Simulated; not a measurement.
**B2O3: phonons**

Aim: for B2O3, 3 runs in a chain (phonons).

Computed with an electronic-structure code (DFT LDA, scalar-relativistic, plane waves, PAW, unless a step's input says otherwise).

## (1) The structure to begin with

It takes space group Cmc2_1 (No. 36, orthorhombic). Conventional cell: a = 7.769 Å, b = 4.577 Å, c = 4.098 Å, α = 90.00°, β = 90.00°, γ = 90.00°. B (site symmetry 1) has 4 O at 1.37 to 1.50 Å as nearest neighbours. O (site symmetry m) has 2 B at 1.37 Å as nearest neighbours. O (site symmetry 1) is surrounded by 3 B at 1.49 to 1.50 Å.

Coordinates:

```
B O
1.0
     3.88430   -2.28875    0.00000
     3.88430    2.28875    0.00000
     0.00000    0.00000    4.09797
B O
4 6
Direct
  0.99431 0.67533 0.56765
  0.00569 0.32467 0.06765
  0.67533 0.99431 0.06765
  0.32467 0.00569 0.56765
  0.24617 0.75383 0.49926
  0.75383 0.24617 0.99926
  0.07846 0.33938 0.41902
  0.92154 0.66062 0.91902
  0.33938 0.07846 0.91902
  0.66062 0.92154 0.41902
```

It is the end of an earlier run, which began from a cell of the Crystallography Open Database.

## (2) Zone-centre phonons at 0 GPa

It takes the final geometry of an earlier run.

input.yaml

```yaml
crystal:
  lattice:
    - [3.8842973711, -2.2887459884, 0.0]
    - [3.8842973711, 2.2887459884, 0.0]
    - [0.0, 0.0, 4.0979694403]
  atoms:
    - { symbol: B, position: [0.9943091864, 0.6753252084, 0.567649323] }
    - { symbol: B, position: [0.0056908136, 0.3246747916, 0.067649323] }
    - { symbol: B, position: [0.6753252084, 0.9943091864, 0.067649323] }
    - { symbol: B, position: [0.3246747916, 0.0056908136, 0.567649323] }
    - { symbol: O, position: [0.2461691651, 0.7538308349, 0.4992553824] }
    - { symbol: O, position: [0.7538308349, 0.2461691651, -0.0007446176] }
    - { symbol: O, position: [0.0784620354, 0.3393799105, 0.4190229858] }
    - { symbol: O, position: [0.9215379646, 0.6606200895, 0.9190229858] }
    - { symbol: O, position: [0.3393799105, 0.0784620354, 0.9190229858] }
    - { symbol: O, position: [0.6606200895, 0.9215379646, 0.4190229858] }
scf:
  occupations: { method: fixed }
output: {}
hamiltonian:
  xc: lda
basis:
  ecutwfc: 600
kpoints:
  mp_grid: { grid: [6, 6, 6] }
phonons:
  method: dfpt
  dielectric: true
  eigenvectors: true
  rigid_motions: translations
  raman: true
```

Launch:

```bash
$ dft run input.yaml --threads 4 --pin off --max-ram 10240MiB --backend cpu --events-out ev --progress --plain --runs-dir out
```

The log of the run:

```text
Warning: RAYON_NUM_THREADS=4 ignored (pool sized by the plan → 4); use --threads N
Engine: dft, x86_64-unknown-linux-gnu
Pseudopotentials: kind: paw
Pseudopotential: B, paw, valence charge 3, recommended cutoff 420 eV (normal), B.paw
Pseudopotential: O, paw, valence charge 6, recommended cutoff 420 eV (normal), O.paw
Functional definition: SPW92
  exchange = slater_x
  correlation = pw_c
Crystal: 10 atoms, lattice volume = 72.863 Å³
Basis set: ecut = 600 eV, 2415 PW (Γ), exchange–correlation on 80×80×72 points (8 copies of the dense FFT grid, shifted against one another)
Bands: 34, of which v1, the nominal top of the filled ones, is band 24 counted from 1 (23 counted from 0)
Symmetry: 4 space group operations
k-points: 112 of 216 (irreducible under 1 space group operation, time reversal used)
Non-local potential: B, projectors of the file, l = 0: 2, l = 1: 2, l = 2: 1
Non-local potential: O, projectors of the file, l = 0: 2, l = 1: 2, l = 2: 1
PAW form: soft (Blöchl's): semilocal exchange-correlation on the pseudo side does not see the compensation charge
PAW frozen core: B, regenerated for the run's functional, and the local potential with it (the file was generated under x = pbe(κ = 0.804, μ = 0.2195149727645171), c = pbe(β = 0.06672455060314922))
PAW frozen core: O, regenerated for the run's functional, and the local potential with it (the file was generated under x = pbe(κ = 0.804, μ = 0.2195149727645171), c = pbe(β = 0.06672455060314922))
PAW one-centre angular grid: B, 110 points (default); XC on 64 Gauss nodes
PAW one-centre angular grid: O, 110 points (default); XC on 64 Gauss nodes
Initial density: superposition of atomic densities (neutral atoms: chi_scale 0, normalization atom), corrected by the library's trained network
Initial wavefunctions: pseudopotential atomic-orbital guess
Functional: x = slater, c = lda
SCF iter   1: F=—  HF=-3940.619183 eV  |F-HF|=—  |Δ(HF+E_count)|=         —  Δρ=1.08e-2  dr2=6.21e-2  ethr=1.77e-3  ⟨swp⟩=4.2  Hψ=14736  notcnv=0  defer=851
preconditioner: auto → Resta (q_TF=auto, 2.545 Å⁻¹)  ε∞=3.4  [insulator: Δε(μ)=8.514 eV  Ē_g=19.475 eV  n_scr=20 (ndim 8)  ℏωp=30.1 eV  f_vac=0.034  ε∞_Penn≈3.4]
SCF iter   2: F=—  HF=-3940.602125 eV  |F-HF|=—  |Δ(HF+E_count)|=   1.71e-2  Δρ=3.65e-3  dr2=4.64e-3  ethr=1.29e-4  ⟨swp⟩=2.9  Hψ=7476  notcnv=0  defer=896
SCF iter   3: F=—  HF=-3940.600801 eV  |F-HF|=—  |Δ(HF+E_count)|=   1.32e-3  Δρ=1.48e-3  dr2=9.76e-4  ethr=9.66e-6  ⟨swp⟩=2.0  Hψ=3668  notcnv=0  defer=896
SCF iter   4: F=—  HF=-3940.600483 eV  |F-HF|=—  |Δ(HF+E_count)|=   3.17e-4  Δρ=2.04e-4  dr2=2.69e-5  ethr=2.03e-6  ⟨swp⟩=2.4  Hψ=6004  notcnv=0  defer=872
SCF iter   5: F=—  HF=-3940.600484 eV  |F-HF|=—  |Δ(HF+E_count)|=   6.57e-7  Δρ=1.49e-4  dr2=1.23e-5  ethr=5.61e-8  ⟨swp⟩=2.0  Hψ=5684  notcnv=0  defer=659
SCF iter   6: F=—  HF=-3940.600481 eV  |F-HF|=—  |Δ(HF+E_count)|=   3.05e-6  Δρ=2.05e-5  dr2=1.76e-7  ethr=2.56e-8  ⟨swp⟩=2.0  Hψ=5645  notcnv=0  defer=438
SCF iter   7: F=—  HF=-3940.600482 eV  |F-HF|=—  |Δ(HF+E_count)|=   1.30e-6  Δρ=4.98e-6  dr2=1.70e-8  ethr=3.68e-10  ⟨swp⟩=2.8  Hψ=5939  notcnv=0  defer=398
SCF iter   8: F=—  HF=-3940.600482 eV  |F-HF|=—  |Δ(HF+E_count)|=   1.94e-9  Δρ=9.57e-7  dr2=6.97e-10  ethr=3.55e-11  ⟨swp⟩=2.7  Hψ=5727  notcnv=0  defer=398
SCF iter   9: F=-3940.600482 eV  HF=-3940.600482 eV  |F-HF|=5.91e-12  |Δ(HF+E_count)|=  2.17e-10  Δρ=1.30e-7  dr2=8.92e-12  ethr=1.00e-12  ⟨swp⟩=15.6  Hψ=24041  notcnv=0
SCF 1 converged in 9 iterations: F = -3940.600482 eV  dr2 = 8.92e-12
NSCF: frozen V_eff on 2 k-points
DFPT response loops at Γ: preconditioner auto → none (the input reference at scf.mixing.eps_inf says where Resta's filter doesn't serve); β = 0.50; Broyden in place of MSR1
── the response to a field inside a basis, on 6×6×6 k-points: an SCF that follows is theirs, and a resumed run solves both again ──
Bands: 25, of which v1, the nominal top of the filled ones, is band 24 counted from 1 (23 counted from 0)
k-points: 36 of 216 (time reversal used)
[... 2 lines left out ...]
Eigensolver: Dense (36 Hₖ)
[... 7 lines left out ...]
SCF 1 converged in 6 iterations: F = -3940.576386 eV  dr2 = 2.75e-11
DFPT response loops at Γ: mixed as the last ones told, above
DFPT response loops at Γ: mixed as the last ones told, above
DFPT response loops at Γ: mixed as the last ones told, above
SCF converged after 9 iterations
Free energy (F): -3940.600482 eV
Harris-Foulkes:  -3940.600482 eV  (|F-HF|=5.91e-12)
Internal energy: -3940.600482 eV  (E = F + TS)
E sigma→0 (E₀):  -3940.600482 eV
Fermi energy:    5.940230 eV
--- Per-component energies (eV) ---
  E_band       = -109.365495
  E_kinetic    = 1262.851136
  E_local      = -2407.631255  (includes V_loc(G=0)·N_el)
  E_nonlocal   = 350.288468
  E_hartree    = 819.531452
  E_xc         = -562.557485
  E_vxc        = -711.388435  (∫ρ·V_xc dr)
  E_paw        = -1181.188974  (= ΣΔE_a)
  E_vpaw       = -242.552140  (= ΣTr[D̂ρ^β])
  E_aug_tail   = 0.003838  (compensation charges beyond the density's cutoff)
  E_ewald      = -2222.662528
  E_core_change = 0.764866  (= ΣΔE_core)
  E_smearing   = -0.000000  (= −TS)
  E_closure    = -0.000000  (closes the sum)
  Σ components = -3940.600482   (vs F -3940.600482, Δ=0.00e0)
--- Band table (eV; the first three rows and the last of 112) ---
[... 4 lines left out ...]
--- Phonons (Γ-DFPT): 9 representative perturbations + reference, on 112 of 216 k-points (Σ response iterations 32) ---
  k mesh reduced under 1 symmetry operation, with k and −k counted as one. Each operation leaves every solved perturbation unchanged. A smaller set is not considered because the run solves the response to a homogeneous field
  ASR residual: 4.258e-5 → 0.000e0 eV/Å²; symmetrization residual: 6.404e-6 eV/Å²
  ASR residual per site (eV/Å²): 9.74e-6 9.74e-6 9.74e-6 9.74e-6 4.26e-5 4.26e-5 1.67e-5 1.67e-5 1.67e-5 1.67e-5
  Γ frequencies (cm⁻¹): 0.00 0.00 0.00 284.67 292.24 326.43 379.15 445.99 516.58 549.82 580.86 587.08 674.78 704.92 714.01 798.33 829.83 832.33 873.61 875.86 886.77 894.31 922.55 969.27 1005.85 1057.96 1123.18 1196.83 1266.18 1266.24
  ε∞ (high-frequency dielectric tensor):
        3.112464    -0.000000    -0.000000
       -0.000000     2.963436     0.000000
       -0.000000    -0.000000     3.011136
  ε⁰ (static dielectric tensor: ions relaxed, cell fixed):
        6.174006    -0.000000    -0.000000
       -0.000000     6.047395     0.000000
       -0.000000     0.000000     6.094897
  ε⁰ − ε∞ (ionic part):
        3.061541     0.000000    -0.000000
        0.000000     3.083959     0.000000
       -0.000000     0.000000     3.083761
  softest optical mode at Γ: 284.67 cm⁻¹; the repairs (sum rule, projections) moved no ω² at Γ by more than (2.38 cm⁻¹)²
  Born effective charges Z* (e; rows j = field, columns β = displacement):
    site 0:
         2.86070   -0.18190   -0.10988
         0.13031    2.38932    0.05273
         0.05017    0.02258    2.45510
    site 1:
         2.86070   -0.18190    0.10988
         0.13031    2.38932   -0.05273
        -0.05017   -0.02258    2.45510
    site 2:
         2.86070    0.18190   -0.10988
        -0.13031    2.38932   -0.05273
         0.05017   -0.02258    2.45510
    site 3:
         2.86070    0.18190    0.10988
        -0.13031    2.38932    0.05273
        -0.05017    0.02258    2.45510
    site 4:
        -2.94361    0.00000    0.00000
         0.00000   -1.11047   -0.04523
         0.00000   -0.02418   -1.09171
    site 5:
        -2.94361    0.00000   -0.00000
         0.00000   -1.11047    0.04523
        -0.00000    0.02418   -1.09171
    site 6:
        -1.38889   -0.50160   -0.38781
        -0.51650   -1.83409    0.10221
        -0.24216    0.16048   -1.90925
    site 7:
        -1.38889   -0.50160    0.38781
        -0.51650   -1.83409   -0.10221
         0.24216   -0.16048   -1.90925
    site 8:
        -1.38889    0.50160   -0.38781
         0.51650   -1.83409   -0.10221
        -0.24216   -0.16048   -1.90925
    site 9:
        -1.38889    0.50160    0.38781
         0.51650   -1.83409    0.10221
         0.24216    0.16048   -1.90925
  Z* charge neutrality: 1.061e-4 e pre-enforcement
  k-mesh period / interband length: 24.6 Å / 1.06 Å = 23.16 at k = (0.0000, 0.0000, 0.0000), direct gap 8.871 eV — 14 or more, which is no proof of convergence
  Raman tensors (in the event stream and the table raman_tensors.tsv): an entry may err by 2.6e-3 Å², one of the second-order susceptibility by 3.9e-3 pm/V (basis, points and sum rule); their sum over the sites missed zero by 6.341e-5 Å² ahead of its enforcement
  optical modes at Γ without the LO–TO term, one row a degenerate level:
      ω (cm⁻¹)  modes    IR ((D/Å)²/amu)  static Raman (Å⁴/amu)  depolarisation
        284.67      1             0.0127                 6.7634           0.014
        292.24      1             0.2567                 0.0225           0.750
        326.43      1             0.3788                 0.4763           0.460
        379.15      1             0.0000                 0.1242           0.750
        445.99      1             0.0310                 0.1651           0.750
        516.58      1             2.7522                 0.4943           0.538
        549.82      1             0.0000                 0.1880           0.750
        580.86      1             0.5728                 0.0003           0.750
        587.08      1             5.1920                 0.0816           0.750
        674.78      1             0.0000                 0.0017           0.750
        704.92      1             9.7924                 0.0245           0.750
        714.01      1             1.4577                 0.9376           0.450
        798.33      1             3.9880                 0.9332           0.176
        829.83      1             0.0000                 0.6019           0.750
        832.33      1             0.0266                 0.1490           0.750
        873.61      1            64.0119                 0.0279           0.750
        875.86      1             0.0000                 0.1394           0.750
        886.77      1            18.5540                 0.8677           0.750
        894.31      1            63.1001                 0.9035           0.209
        922.55      1             0.2590                 0.1024           0.750
        969.27      1             0.0000                 1.8977           0.750
       1005.85      1            26.9214                 0.6805           0.750
       1057.96      1             0.0506                 0.0861           0.750
       1123.18      1             3.6672                 0.0074           0.750
       1196.83      1             4.7437                 0.7501           0.465
       1266.18      1            52.8153                 0.3953           0.750
       1266.24      1             0.0000                 0.0603           0.750
  optical modes at Γ + LO–TO along q̂ = [1.0000, 0.0000, 0.0000]:
      ω (cm⁻¹)  modes    IR ((D/Å)²/amu)  static Raman (Å⁴/amu)  depolarisation
        284.67      1             0.0127                 6.7634           0.014
        292.24      1             0.2567                 0.0225           0.750
        326.43      1             0.3788                 0.4763           0.460
        379.15      1             0.0000                 0.1242           0.750
        445.99      1             0.0310                 0.1651           0.750
        516.58      1             2.7522                 0.4943           0.538
        549.82      1             0.0000                 0.1880           0.750
        582.55      1             0.0757                 0.0012           0.750
        587.08      1             5.1920                 0.0816           0.750
        674.78      1             0.0000                 0.0017           0.750
        714.01      1             1.4577                 0.9376           0.450
        729.16      1             1.3189                 0.2034           0.750
        798.33      1             3.9880                 0.9332           0.176
        829.83      1             0.0000                 0.6019           0.750
        832.37      1             0.0019                 0.1666           0.750
        873.61      1            64.0119                 0.0279           0.750
        875.86      1             0.0000                 0.1394           0.750
        894.31      1            63.1001                 0.9035           0.209
        919.95      1             1.7882                 0.7305           0.750
        922.55      1             0.2590                 0.1024           0.750
        969.27      1             0.0000                 1.8977           0.750
       1057.96      1             0.0506                 0.0861           0.750
       1083.39      1             7.7528                 1.3620           0.750
       1123.18      1             3.6672                 0.0074           0.750
       1196.83      1             4.7437                 0.7501           0.465
       1266.24      1             0.0000                 0.0603           0.750
       1538.38      1            97.7450                 1.2348           0.750
  optical modes at Γ + LO–TO along q̂ = [0.0000, 1.0000, 0.0000]:
      ω (cm⁻¹)  modes    IR ((D/Å)²/amu)  static Raman (Å⁴/amu)  depolarisation
        284.67      1             0.0127                 6.7634           0.014
        294.23      1             0.0544                 0.0169           0.750
        326.43      1             0.3788                 0.4763           0.460
        379.15      1             0.0000                 0.1242           0.750
        446.12      1             0.0050                 0.1622           0.750
        516.58      1             2.7522                 0.4943           0.538
        549.82      1             0.0000                 0.1880           0.750
        580.86      1             0.5728                 0.0003           0.750
        603.52      1             0.7339                 0.1239           0.750
        674.78      1             0.0000                 0.0017           0.750
        704.92      1             9.7924                 0.0245           0.750
        714.01      1             1.4577                 0.9376           0.450
        798.33      1             3.9880                 0.9332           0.176
        829.83      1             0.0000                 0.6019           0.750
        832.33      1             0.0266                 0.1490           0.750
        875.86      1             0.0000                 0.1394           0.750
        886.77      1            18.5540                 0.8677           0.750
        894.31      1            63.1001                 0.9035           0.209
        922.32      1             0.0066                 0.0875           0.750
        969.27      1             0.0000                 1.8977           0.750
       1005.85      1            26.9214                 0.6805           0.750
       1057.57      1             0.1367                 0.0499           0.750
       1093.04      1             8.6570                 0.3437           0.750
       1196.83      1             4.7437                 0.7501           0.465
       1239.39      1            63.8748                 1.3279           0.750
       1266.18      1            52.8153                 0.3953           0.750
       1266.24      1             0.0000                 0.0603           0.750
  optical modes at Γ + LO–TO along q̂ = [0.0000, 0.0000, 1.0000]:
      ω (cm⁻¹)  modes    IR ((D/Å)²/amu)  static Raman (Å⁴/amu)  depolarisation
        284.77      1             0.0024                 6.7692           0.014
        292.24      1             0.2567                 0.0225           0.750
        328.99      1             0.0785                 0.4173           0.452
        379.15      1             0.0000                 0.1242           0.750
        445.99      1             0.0310                 0.1651           0.750
        527.42      1             0.4860                 0.4266           0.441
        549.82      1             0.0000                 0.1880           0.750
        580.86      1             0.5728                 0.0003           0.750
        587.08      1             5.1920                 0.0816           0.750
        674.78      1             0.0000                 0.0017           0.750
        704.92      1             9.7924                 0.0245           0.750
        716.93      1             0.1250                 0.8987           0.398
        803.32      1             0.1626                 1.1736           0.114
        829.83      1             0.0000                 0.6019           0.750
        832.33      1             0.0266                 0.1490           0.750
        873.61      1            64.0119                 0.0279           0.750
        875.86      1             0.0000                 0.1394           0.750
        886.77      1            18.5540                 0.8677           0.750
        922.55      1             0.2590                 0.1024           0.750
        969.27      1             0.0000                 1.8977           0.750
       1005.85      1            26.9214                 0.6805           0.750
       1057.96      1             0.0506                 0.0861           0.750
       1123.18      1             3.6672                 0.0074           0.750
       1138.78      1            20.0447                 1.2051           0.528
       1266.18      1            52.8153                 0.3953           0.750
       1266.24      1             0.0000                 0.0603           0.750
       1285.76      1            55.5341                 5.0493           0.728
```

It took 8 min on 4 threads of AMD EPYC 7R43 (Zen 3), shared host; peak memory 2.1 GiB.

The optical modes at Γ, the three translations left out and without the macroscopic field of LO modes (i: imaginary):

| cm⁻¹ | modes | IR intensity ((D/Å)²/amu) | Raman activity (Å⁴/amu) |
| --- | --- | --- | --- |
| 285 | 1 | 0.01 | 6.8 |
| 292 | 1 | 0.26 | 0.0 |
| 326 | 1 | 0.38 | 0.5 |
| 379 | 1 | 0.00 | 0.1 |
| 446 | 1 | 0.03 | 0.2 |
| 517 | 1 | 2.75 | 0.5 |
| 550 | 1 | 0.00 | 0.2 |
| 581 | 1 | 0.57 | 0.0 |
| 587 | 1 | 5.19 | 0.1 |
| 675 | 1 | 0.00 | 0.0 |
| 705 | 1 | 9.79 | 0.0 |
| 714 | 1 | 1.46 | 0.9 |
| 798 | 1 | 3.99 | 0.9 |
| 830 | 1 | 0.00 | 0.6 |
| 832 | 1 | 0.03 | 0.1 |
| 874 | 1 | 64.01 | 0.0 |
| 876 | 1 | 0.00 | 0.1 |
| 887 | 1 | 18.55 | 0.9 |
| 894 | 1 | 63.10 | 0.9 |
| 923 | 1 | 0.26 | 0.1 |
| 969 | 1 | 0.00 | 1.9 |
| 1006 | 1 | 26.92 | 0.7 |
| 1058 | 1 | 0.05 | 0.1 |
| 1123 | 1 | 3.67 | 0.0 |
| 1197 | 1 | 4.74 | 0.8 |
| 1266 | 1 | 52.82 | 0.4 |
| 1266 | 1 | 0.00 | 0.1 |

Displacements in the lowest optical mode (285 cm⁻¹), eigenvector over the root of the mass, scaled so that the longest move is 1.

```csv
atom,x,y,z
B1,-0.17,0.30,0.02
B2,0.17,-0.30,0.02
B3,-0.17,-0.30,0.02
B4,0.17,0.30,0.02
O5,0.00,0.93,0.36
O6,0.00,-0.93,0.36
O7,0.60,-0.11,-0.19
O8,-0.60,0.11,-0.19
O9,0.60,0.11,-0.19
O10,-0.60,-0.11,-0.19
```

Displacements in the highest mode (1266 cm⁻¹), eigenvector over the root of the mass, scaled so that the longest move is 1.

| atom | x | y | z |
| --- | --- | --- | --- |
| B1 | 0.62 | 0.00 | -0.24 |
| B2 | -0.62 | 0.00 | -0.24 |
| B3 | -0.62 | 0.00 | 0.24 |
| B4 | 0.62 | 0.00 | 0.24 |
| O5 | -1.00 | 0.00 | 0.00 |
| O6 | 1.00 | 0.00 | 0.00 |
| O7 | 0.09 | 0.17 | -0.02 |
| O8 | -0.09 | -0.17 | -0.02 |
| O9 | -0.09 | 0.17 | 0.02 |
| O10 | 0.09 | -0.17 | 0.02 |

Born effective charges (e), diagonal parts, one row a distinct site:

```csv
atom,Z*xx,Z*yy,Z*zz,mean
B1,2.86,2.39,2.46,2.57
O5,-2.94,-1.11,-1.09,-1.72
O7,-1.39,-1.83,-1.91,-1.71
```

Each polar mode adds Δε = (4.92064×10⁷/V)·S/ν² along y (S its oscillator strength in e²/amu, ν in cm⁻¹, V = 72.86 Å³):

```csv
ν (cm⁻¹),S_yy,Δε
292.2,0.0111,0.09
446.0,0.0014,0.00
587.1,0.2251,0.44
873.6,2.7746,2.46
922.5,0.0112,0.01
1058.0,0.0022,0.00
1123.2,0.1590,0.09
```

The sum is 3.08; with ε∞,yy = 2.96 that makes 6.05, and the run's static tensor has 6.05.

Static, clamped-ion nonlinear coefficients d = χ⁽²⁾/2 (pm/V; columns xx yy zz yz xz xy):

```
x    0.0  0.0  0.0  0.0 -0.9  0.0
y    0.0  0.0  0.0 -0.7  0.0  0.0
z   -0.9 -0.7  1.1  0.0  0.0  0.0
```

[end of part 1 of 3]
